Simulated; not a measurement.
# Sn4Pd: structure and electronic properties, part 3 of 3

This session takes Sn4Pd and sets out to relax cell and atoms and compute bands, density of states and charges.

DFT PBEsol, scalar-relativistic, plane waves, PAW.

## 4. Electronic structure at the relaxed geometry

File input.yaml:

```yaml
crystal:
  lattice:
    - [6.3978462778, 0.0, 0.0]
    - [0.0, 3.2214699389, 5.7141805379]
    - [0.0, -3.2214699389, 5.7141805379]
  atoms:
    - { symbol: Sn, position: [0.1696916258, 0.4610741756, 0.797608925] }
    - { symbol: Sn, position: [0.8303083742, 0.797608925, 0.4610741756] }
    - { symbol: Sn, position: [0.3303083742, 0.9610741756, 0.297608925] }
    - { symbol: Sn, position: [0.6696916258, 0.297608925, 0.9610741756] }
    - { symbol: Sn, position: [0.3303977781, 0.04582173, 0.7094271019] }
    - { symbol: Sn, position: [0.6696022219, 0.7094271019, 0.04582173] }
    - { symbol: Sn, position: [0.1696022219, 0.54582173, 0.2094271019] }
    - { symbol: Sn, position: [0.8303977781, 0.2094271019, 0.54582173] }
    - { symbol: Pd, position: [0.0, 0.0034680676, 0.0034680676] }
    - { symbol: Pd, position: [0.5, 0.5034680676, 0.5034680676] }
basis:
  ecutwfc: 420
kpoints:
  mp_grid: { grid: [6, 6, 6] }
  band_path:
    path:
      - [[0.0, 0.0, 0.0], [0.0, 0.5, 0.5], [0.0, 0.32945848, 0.67054152]]
      - [[0.0, -0.32945848, 0.32945848], [0.0, 0.0, 0.0], [-0.5, 0.0, 0.0], [-0.5, -0.32945848, 0.32945848]]
      - [[-0.5, 0.32945848, 0.67054152], [-0.5, 0.5, 0.5], [0.0, 0.5, 0.5]]
      - [[0.0, 0.0, 0.0], [0.0, 0.0, 0.5], [-0.5, 0.0, 0.5], [-0.5, 0.0, 0.0], [-0.5, 0.5, 0.5]]
    npoints: 14
hamiltonian:
  xc: pbesol
scf:
  occupations: { method: gaussian, width: 0.1 }
  n_extra_bands: 25
output:
  forces: true
  stress: true
  eigenvalues: true
  populations: true
  dos: { projected: true, de: 0.02, nscf_kmesh: { grid: [9, 9, 9] } }
  bader: true
  write_density: true
  write_potential: true
  elf: true
  volumetric_format: npy
```

Command:

```
$ dft run input.yaml --threads 2 --pin off --max-ram 5120MiB --backend cpu --events-out ev --progress --plain --runs-dir out
```

What it wrote:

```text
Warning: RAYON_NUM_THREADS=2 ignored (pool sized by the plan → 2); use --threads N
scf.n_extra_bands = 25 over 74 filled bands (N_el = 148.0): the run solves 99 bands
Engine: dft, aarch64-unknown-linux-gnu
Pseudopotentials: kind: paw
Pseudopotential: Sn, paw, valence charge 14, recommended cutoff 420 eV (normal), Sn.paw
Pseudopotential: Pd, paw, valence charge 18, recommended cutoff 420 eV (normal), Pd.paw
Functional definition: PBEsol
  exchange = pbesol_x
  correlation = pbesol_c
Crystal: 10 atoms, lattice volume = 235.544 Å³
Basis set: ecut = 420 eV, 4593 PW (Γ), exchange–correlation on 90×90×90 points (8 copies of the dense FFT grid, shifted against one another)
Bands: 99, of which v1, the nominal top of the filled ones, is band 74 counted from 1 (73 counted from 0)
Symmetry: 4 space group operations
Space group: Aea2 (ITA 41), of the structure as read, at distance tolerance 6.2e-5 Å
k-points: 52 of 216 (time reversal used)
Non-local potential: Sn, projectors of the file, l = 0: 2, l = 1: 2, l = 2: 2, l = 3: 2
Non-local potential: Pd, projectors of the file, l = 0: 2, l = 1: 2, l = 2: 2, l = 3: 1
PAW form: soft (Blöchl's): semilocal exchange-correlation on the pseudo side does not see the compensation charge
PAW frozen core: Sn, regenerated for the run's functional, and the local potential with it (the file was generated under x = pbe(κ = 0.804, μ = 0.2195149727645171), c = pbe(β = 0.06672455060314922))
PAW frozen core: Pd, regenerated for the run's functional, and the local potential with it (the file was generated under x = pbe(κ = 0.804, μ = 0.2195149727645171), c = pbe(β = 0.06672455060314922))
PAW one-centre angular grid: Sn, 590 points (default); XC on 64 Gauss nodes
PAW one-centre angular grid: Pd, 590 points (default); XC on 64 Gauss nodes
Initial density: superposition of atomic densities (neutral atoms: chi_scale 0, normalization atom), corrected by the library's trained network
Initial wavefunctions: pseudopotential atomic-orbital guess
Functional: x = pbesol(κ = 0.804, μ = 0.12345679012345678), c = pbesol(β = 0.046)
SCF iter   1: F=—  HF=-61414.340257 eV  |F-HF|=—  |Δ(HF+E_count)|=         —  Δρ=5.77e-3  dr2=7.83e-2  ethr=1.77e-3  ⟨swp⟩=5.5  Hψ=20479  notcnv=0  defer=465
preconditioner: auto → Kerker (q_TF=auto, 2.525 Å⁻¹)  [metal: Δε(μ)=0.013 eV  Ē_g=19.487 eV  σ=0.100 eV  W_gap=0.07  n_scr=70 (ndim 8)  ℏωp=27.8 eV  f_vac=0.000  D(μ)=3.33/eV (n_scr^D=20)]
SCF iter   2: F=—  HF=-61414.324820 eV  |F-HF|=—  |Δ(HF+E_count)|=   1.54e-2  Δρ=2.32e-3  dr2=1.30e-2  ethr=5.29e-5  ⟨swp⟩=2.5  Hψ=9669  notcnv=0  defer=487
SCF iter   3: F=—  HF=-61414.322262 eV  |F-HF|=—  |Δ(HF+E_count)|=   2.56e-3  Δρ=5.74e-4  dr2=8.31e-4  ethr=8.80e-6  ⟨swp⟩=3.0  Hψ=8263  notcnv=0  defer=487
SCF iter   4: F=—  HF=-61414.322136 eV  |F-HF|=—  |Δ(HF+E_count)|=   1.27e-4  Δρ=9.93e-5  dr2=2.07e-5  ethr=5.62e-7  ⟨swp⟩=2.0  Hψ=5489  notcnv=0  defer=487
SCF iter   5: F=—  HF=-61414.322065 eV  |F-HF|=—  |Δ(HF+E_count)|=   7.01e-5  Δρ=3.47e-5  dr2=2.79e-6  ethr=1.40e-8  ⟨swp⟩=2.5  Hψ=7799  notcnv=0  defer=487
SCF iter   6: F=—  HF=-61414.322065 eV  |F-HF|=—  |Δ(HF+E_count)|=   3.47e-7  Δρ=8.60e-6  dr2=3.01e-7  ethr=1.88e-9  ⟨swp⟩=2.0  Hψ=7634  notcnv=0  defer=487
SCF iter   7: F=-61414.322065 eV  HF=-61414.322065 eV  |F-HF|=1.53e-8  |Δ(HF+E_count)|=   7.25e-9  Δρ=2.28e-6  dr2=3.00e-8  ethr=6.76e-11  ⟨swp⟩=17.6  Hψ=39722  notcnv=0
SCF 1 converged in 7 iterations: F = -61414.322065 eV  dr2 = 3.00e-8
NSCF: frozen V_eff on 158 k-points
NSCF: frozen V_eff on 125 k-points
SCF converged after 7 iterations
Free energy (F): -61414.322065 eV
Harris-Foulkes:  -61414.322065 eV  (|F-HF|=1.53e-8)
Internal energy: -61414.305045 eV  (E = F + TS)
E sigma→0 (E₀):  -61414.313555 eV
Entropy (-TS):   -0.017020 eV (-1.702 meV/atom)
Fermi energy:    12.533282 eV
--- Per-component energies (eV) ---
  E_band       = -1030.295416
  E_kinetic    = 2529.775293
  E_local      = -11936.837248  (includes V_loc(G=0)·N_el)
  E_nonlocal   = 193.080088
  E_hartree    = 6442.474702
  E_xc         = -3374.128517
  E_vxc        = -1203.982013  (∫ρ·V_xc dr)
  E_paw        = -39890.739578  (= ΣΔE_a)
  E_vpaw       = -3497.291392  (= ΣTr[D̂ρ^β])
  E_aug_tail   = 0.000394  (compensation charges beyond the density's cutoff)
  E_ewald      = -15380.813946
  E_core_change = 2.883766  (= ΣΔE_core)
  E_smearing   = -0.017020  (= −TS)
  E_closure    = -0.000000  (closes the sum)
  Σ components = -61414.322065   (vs F -61414.322065, Δ=0.00e0)
--- Forces (eV/Å), atoms counted from 1 ---
  atom   1  Sn    -0.00168706     0.00124082    -0.00025236
  atom   2  Sn     0.00168706    -0.00124082    -0.00025236
  atom   3  Sn     0.00168706     0.00124082    -0.00025236
  atom   4  Sn    -0.00168706    -0.00124082    -0.00025236
  atom   5  Sn    -0.00034481     0.00028478     0.00047215
  atom   6  Sn     0.00034481    -0.00028478     0.00047215
  atom   7  Sn     0.00034481     0.00028478     0.00047215
  atom   8  Sn    -0.00034481    -0.00028478     0.00047215
  atom   9  Pd     0.00000000     0.00000000    -0.00043951
  atom  10  Pd     0.00000000     0.00000000    -0.00043951
  max |Σ_I F_I| component: 1.03e-7 eV/Å
--- Stress (GPa, compression-positive) ---
        0.013221       0.000000       0.000000
        0.000000       0.013377       0.000000
        0.000000       0.000000       0.015672
  P = ⅓ Tr σ = 0.0141 GPa (0.141 kbar)
--- Band table (eV; the first three rows and the last of 52) ---
  k-point 0: bands = ["-72.4878", "-72.4878", "-38.2848", "-38.2845", "-38.2834", "-38.2831", "-38.1799", "-38.1797", "-8.9842", "-8.9818", "-8.9617", "-8.9351", "-8.9194", "-8.9186", "-8.9174", "-8.9063", "-8.9011", "-8.8920", "-8.8844", "-8.8820", "-8.8612", "-8.8519", "-8.8508", "-8.8400", "-8.8376", "-8.8360", "-8.8298", "-8.8227", "-8.8143", "-8.8118", "-8.7993", "-8.7958", "-8.7819", "-8.7815", "-8.7682", "-8.7543", "-8.7534", "-8.7503", "-8.7461", "-8.7450", "-8.7424", "-8.7415", "-8.7233", "-8.7171", "-8.7092", "-8.6957", "-8.6808", "-8.6685", "1.2777", "4.5142", "5.0328", "5.2697", "5.3315", "5.5245", "6.2670", "6.9480", "7.0996", "7.7128", "7.7136", "8.2881", "8.3000", "8.8503", "8.9522", "9.0798", "9.2945", "9.6022", "9.9601", "9.9612", "10.2553", "10.2793", "10.4872", "10.5526", "11.6867", "12.0954", "12.2189", "12.2846", "12.6324", "12.8368", "13.5197", "15.9137", "16.4003", "17.0891", "17.4829", "17.6712", "17.7502", "18.5597", "18.5934", "18.7760", "19.0349", "19.2296", "19.4203", "19.6873", "20.4197", "20.6288", "21.0652", "21.2712", "22.0310", "22.0369", "22.1757"]
  k-point 1: bands = ["-72.4878", "-72.4878", "-38.2848", "-38.2845", "-38.2834", "-38.2831", "-38.1798", "-38.1797", "-8.9812", "-8.9772", "-8.9614", "-8.9378", "-8.9362", "-8.9210", "-8.9149", "-8.8972", "-8.8926", "-8.8860", "-8.8830", "-8.8808", "-8.8577", "-8.8558", "-8.8515", "-8.8465", "-8.8355", "-8.8352", "-8.8254", "-8.8210", "-8.8150", "-8.8052", "-8.8002", "-8.7949", "-8.7879", "-8.7829", "-8.7660", "-8.7605", "-8.7576", "-8.7508", "-8.7488", "-8.7487", "-8.7453", "-8.7354", "-8.7213", "-8.7155", "-8.7118", "-8.6912", "-8.6860", "-8.6713", "1.4160", "4.4485", "4.6102", "5.0497", "5.0948", "5.6914", "6.3122", "6.9210", "7.4527", "7.8373", "7.9943", "8.3486", "8.3584", "8.7407", "8.9113", "9.2421", "9.3263", "9.4731", "9.7054", "10.0219", "10.0647", "10.2367", "10.4196", "10.9415", "11.4020", "12.0903", "12.3886", "12.7622", "12.9317", "13.6854", "14.1363", "14.8947", "15.8858", "16.6318", "17.1364", "17.7628", "17.7941", "18.1142", "18.2503", "18.2874", "18.6624", "18.9944", "19.2229", "19.6934", "20.6883", "20.7153", "20.9272", "21.0223", "21.4180", "21.5214", "21.8749"]
  k-point 2: bands = ["-72.4878", "-72.4878", "-38.2847", "-38.2846", "-38.2833", "-38.2832", "-38.1798", "-38.1797", "-8.9754", "-8.9699", "-8.9598", "-8.9489", "-8.9340", "-8.9207", "-8.9206", "-8.9010", "-8.8870", "-8.8833", "-8.8779", "-8.8664", "-8.8653", "-8.8493", "-8.8485", "-8.8418", "-8.8366", "-8.8300", "-8.8269", "-8.8161", "-8.8083", "-8.8069", "-8.8017", "-8.7974", "-8.7909", "-8.7850", "-8.7793", "-8.7700", "-8.7603", "-8.7538", "-8.7485", "-8.7483", "-8.7383", "-8.7330", "-8.7236", "-8.7192", "-8.7058", "-8.7038", "-8.6837", "-8.6762", "1.8288", "3.4153", "4.7667", "4.8027", "4.9720", "5.7687", "6.2819", "6.8245", "7.6486", "8.0352", "8.2510", "8.4308", "8.6328", "8.6863", "8.9147", "9.1811", "9.2918", "9.3402", "9.6825", "10.0220", "10.2617", "10.3501", "10.6177", "10.8163", "11.8078", "12.4985", "12.5187", "13.0370", "13.7439", "14.3319", "14.5881", "14.9269", "15.9728", "16.0182", "16.3847", "16.5144", "17.0585", "17.5320", "17.5972", "17.8937", "18.1445", "18.3612", "18.5414", "19.2234", "19.6391", "20.3977", "20.4304", "20.9764", "21.2252", "21.5777", "21.7178"]
  k-point 51: bands = ["-72.4878", "-72.4878", "-38.2846", "-38.2846", "-38.2833", "-38.2833", "-38.1798", "-38.1798", "-8.9716", "-8.9716", "-8.9468", "-8.9468", "-8.9080", "-8.9080", "-8.8950", "-8.8950", "-8.8892", "-8.8892", "-8.8668", "-8.8668", "-8.8662", "-8.8662", "-8.8503", "-8.8503", "-8.8322", "-8.8322", "-8.8308", "-8.8308", "-8.8065", "-8.8065", "-8.8044", "-8.8044", "-8.7944", "-8.7944", "-8.7640", "-8.7640", "-8.7607", "-8.7607", "-8.7447", "-8.7447", "-8.7407", "-8.7407", "-8.7168", "-8.7168", "-8.7114", "-8.7114", "-8.6963", "-8.6963", "3.1799", "3.1799", "3.5967", "3.5967", "5.1333", "5.1333", "6.5969", "6.5969", "7.9086", "7.9086", "8.5999", "8.5999", "8.7900", "8.7900", "8.8771", "8.8771", "9.2354", "9.2354", "10.6578", "10.6578", "11.3802", "11.3802", "11.7451", "11.7451", "12.3311", "12.3311", "13.1243", "13.1243", "13.5138", "13.5138", "14.1023", "14.1023", "14.7804", "14.7804", "15.0137", "15.0137", "16.3815", "16.3815", "17.6929", "17.6929", "17.7633", "17.7633", "19.4083", "19.4083", "20.3187", "20.3187", "20.9695", "20.9695", "21.3480", "21.3480", "21.6242"]
--- Löwdin populations: 10 sites ---
  site symbol       q [e]
     0     Sn     14.1038
     1     Sn     14.1038
     2     Sn     14.1038
     3     Sn     14.1038
     4     Sn     14.1037
     5     Sn     14.1037
     6     Sn     14.1037
     7     Sn     14.1037
     8     Pd     17.2923
     9     Pd     17.2923
  spilling = 0.003956 (of n_electrons = 148.000000)
--- Bader charges: 10 sites ---
  site symbol  charge [e]  shift [e]
     0     Sn      0.2112     0.0000
     1     Sn      0.2112     0.0000
     2     Sn      0.2112     0.0000
     3     Sn      0.2112     0.0000
     4     Sn      0.2113     0.0000
     5     Sn      0.2113     0.0000
     6     Sn      0.2113     0.0000
     7     Sn      0.2113     0.0000
     8     Pd     -0.8449     0.0000
     9     Pd     -0.8449     0.0000
  estimated error of the sums over rays = 2.9e-4 e
```

Run time: 7.7 min. Hardware: 2 threads of Arm Neoverse V2, shared host; peak memory 2.1 GiB.

Site by site:

```csv
atom,Löwdin electrons,Bader charge (e),Bader volume (Å³)
Sn1,14.10,+0.21,24.4
Sn2,14.10,+0.21,24.4
Sn3,14.10,+0.21,24.4
Sn4,14.10,+0.21,24.4
Sn5,14.10,+0.21,24.4
Sn6,14.10,+0.21,24.4
Sn7,14.10,+0.21,24.4
Sn8,14.10,+0.21,24.4
Pd9,17.29,-0.84,20.3
Pd10,17.29,-0.84,20.3
```

The Löwdin counts miss 0.59 of the 148 electrons, which the atomic orbitals do not span, so they are no charges.

bands.tsv at the labelled points (eV, zero at the Fermi level; the bands nearest the Fermi level):

| point | band 71 | band 72 | band 73 | band 74 | band 75 | band 76 | band 77 | band 78 |
| --- | --- | --- | --- | --- | --- | --- | --- | --- |
| Γ | -2.05 | -1.98 | -0.85 | -0.44 | -0.31 | -0.25 | 0.10 | 0.30 |
| Y | -1.77 | -1.40 | -0.91 | -0.23 | 0.15 | 0.99 | 1.36 | 1.88 |
| C0 | -0.74 | -0.55 | -0.44 | 0.21 | 0.59 | 0.96 | 0.97 | 1.21 |
| Σ0 | -0.74 | -0.55 | -0.44 | 0.21 | 0.59 | 0.96 | 0.97 | 1.21 |
| Γ | -2.05 | -1.98 | -0.85 | -0.44 | -0.31 | -0.25 | 0.10 | 0.30 |
| Z | -2.50 | -2.50 | -1.07 | -1.07 | 2.59 | 2.59 | 2.85 | 2.85 |
| A0 | -0.72 | -0.72 | 0.04 | 0.04 | 0.69 | 0.69 | 1.33 | 1.33 |
| E0 | -0.72 | -0.72 | 0.04 | 0.04 | 0.69 | 0.69 | 1.33 | 1.33 |
| T | -0.79 | -0.79 | -0.20 | -0.20 | 0.59 | 0.59 | 0.98 | 0.98 |
| Y | -1.77 | -1.40 | -0.91 | -0.23 | 0.15 | 0.99 | 1.36 | 1.88 |
| Γ | -2.05 | -1.98 | -0.85 | -0.44 | -0.31 | -0.25 | 0.10 | 0.30 |
| S | -1.44 | -1.44 | -0.97 | -0.97 | 1.14 | 1.14 | 1.51 | 1.51 |
| R | -0.95 | -0.95 | -0.36 | -0.36 | 0.30 | 0.30 | 1.19 | 1.19 |
| Z | -2.50 | -2.50 | -1.07 | -1.07 | 2.59 | 2.59 | 2.85 | 2.85 |
| T | -0.79 | -0.79 | -0.20 | -0.20 | 0.59 | 0.59 | 0.98 | 0.98 |

Counts of states by energy window (eV from the Fermi level), total and by projection:

| from | to | total | Sn 5s | Sn 5p | Pd 4d |
| --- | --- | --- | --- | --- | --- |
| -8 | -7 | 4.34 | 2.76 | 1.13 | 0.41 |
| -7 | -6 | 3.51 | 2.12 | 0.75 | 0.61 |
| -6 | -5 | 1.98 | 1.03 | 0.37 | 0.55 |
| -5 | -4 | 7.39 | 0.29 | 2.73 | 4.28 |
| -4 | -3 | 11.96 | 0.62 | 2.53 | 8.67 |
| -3 | -2 | 6.80 | 0.67 | 3.28 | 2.73 |
| -2 | -1 | 5.10 | 0.68 | 3.50 | 0.78 |
| -1 | 0 | 4.56 | 0.66 | 3.33 | 0.40 |
| 0 | 1 | 3.92 | 0.75 | 2.66 | 0.33 |
| 1 | 2 | 4.96 | 0.77 | 3.50 | 0.33 |
| 2 | 3 | 5.14 | 0.56 | 3.81 | 0.25 |
| 3 | 4 | 5.57 | 0.37 | 4.17 | 0.17 |
| 4 | 5 | 6.26 | 0.25 | 4.62 | 0.13 |
| 5 | 6 | 5.90 | 0.13 | 3.61 | 0.07 |

Below -8 eV lie 102 or so more states.

Axes a, b and c in the maps are those of this run's conventional cell (a, b, c = 6.443, 11.428, 6.398 Å).

Density in a lattice plane of the grid's cell (edges 6.44 and 6.40 Å, at 0.129 of the third edge), which holds Sn.

Values in e/Å³, 12 rows by 12 columns:
```
 0.15  0.16  0.16  0.15  0.13  0.15  0.29  1.47  4.09  1.50  0.30  0.15
 0.17  0.32  0.46  0.30  0.14  0.13  0.37  4.19 14.44  4.30  0.43  0.16
 0.27  1.60  4.54  1.64  0.29  0.14  0.27  1.60  4.54  1.64  0.29  0.14
 0.37  4.19 14.44  4.30  0.43  0.15  0.17  0.32  0.46  0.30  0.14  0.13
 0.29  1.47  4.09  1.50  0.30  0.15  0.15  0.16  0.16  0.15  0.13  0.15
 0.24  0.29  0.37  0.27  0.17  0.14  0.15  0.14  0.17  0.27  0.37  0.29
 0.29  0.15  0.13  0.15  0.16  0.16  0.15  0.15  0.30  1.50  4.09  1.47
 0.37  0.13  0.14  0.30  0.46  0.32  0.17  0.15  0.43  4.30 14.44  4.19
 0.27  0.14  0.29  1.64  4.54  1.60  0.27  0.14  0.29  1.64  4.54  1.60
 0.17  0.16  0.43  4.30 14.44  4.19  0.37  0.13  0.14  0.30  0.46  0.32
 0.15  0.15  0.30  1.50  4.09  1.47  0.29  0.15  0.13  0.15  0.16  0.16
 0.15  0.15  0.17  0.27  0.37  0.29  0.24  0.29  0.37  0.27  0.17  0.15
```
Columns run along the first of these edges and rows up along the second, over one cell in 12 and 12 even steps from the bottom left corner. Atoms in the plane (fractional): Sn at (0.67, 0.83), Sn at (0.33, 0.17), Sn at (0.17, 0.67), Sn at (0.83, 0.33).

ELF in the same plane.

Ten even steps from '0' (0.00) to '9' (0.55):
```
344555555678865545556543
455666544467654101455654
566665554346552000155655
665555554445552000255555
554212455545554212455545
552000255555665555554445
552000155655566665554346
654101455654455666544467
865545556543344555555678
987655566543334566555678
887655555544334565554556
676444566655445655410145
564345556666555655100025
554445555556655555200025
554555421245554555421245
655555200025554445555556
555655100025564345556666
445655410145676444566655
334565554556887655555544
334566555678987655566543
```
Columns run along the first of these edges and rows up along the second, over one cell in 24 and 20 even steps from the bottom left corner. Atoms in the plane (fractional): Sn at (0.67, 0.83), Sn at (0.33, 0.17), Sn at (0.17, 0.67), Sn at (0.83, 0.33).

Both are smooth fields of the valence electrons: close to the nuclei they are not physical.

The highest ELF values outside the cores: 0.55 on the Sn–Sn line, 1.5 Å from Sn.

## 5. Outcome

What follows sums up all 3 parts. Changes of volume or cell count from the first structure of part 1.

| quantity | value |
| --- | --- |
| relaxed cell (conventional) | a = 6.443 Å, b = 11.428 Å, c = 6.398 Å, α = 90.00°, β = 90.00°, γ = 90.00° |
| space group (0.01 Å) | Ccce (No. 68) |
| volume | 23.55 Å³/atom |
| formation energy (elements from runs with the same settings, not shown) | -0.28 eV/atom |
| gap | none (metal) |
| states at the Fermi level | 3.19 per eV per cell |
| Bader charges | Sn +0.21, Pd -0.84 e |

What this shows: The volume hardly moved (+0.0 %). There is no gap at this level. Of the projected weight within 0.25 eV of the Fermi level, the largest part is Sn 5p (72 %). Charge transfer between the atoms is moderate (Bader charges up to 0.8 e).
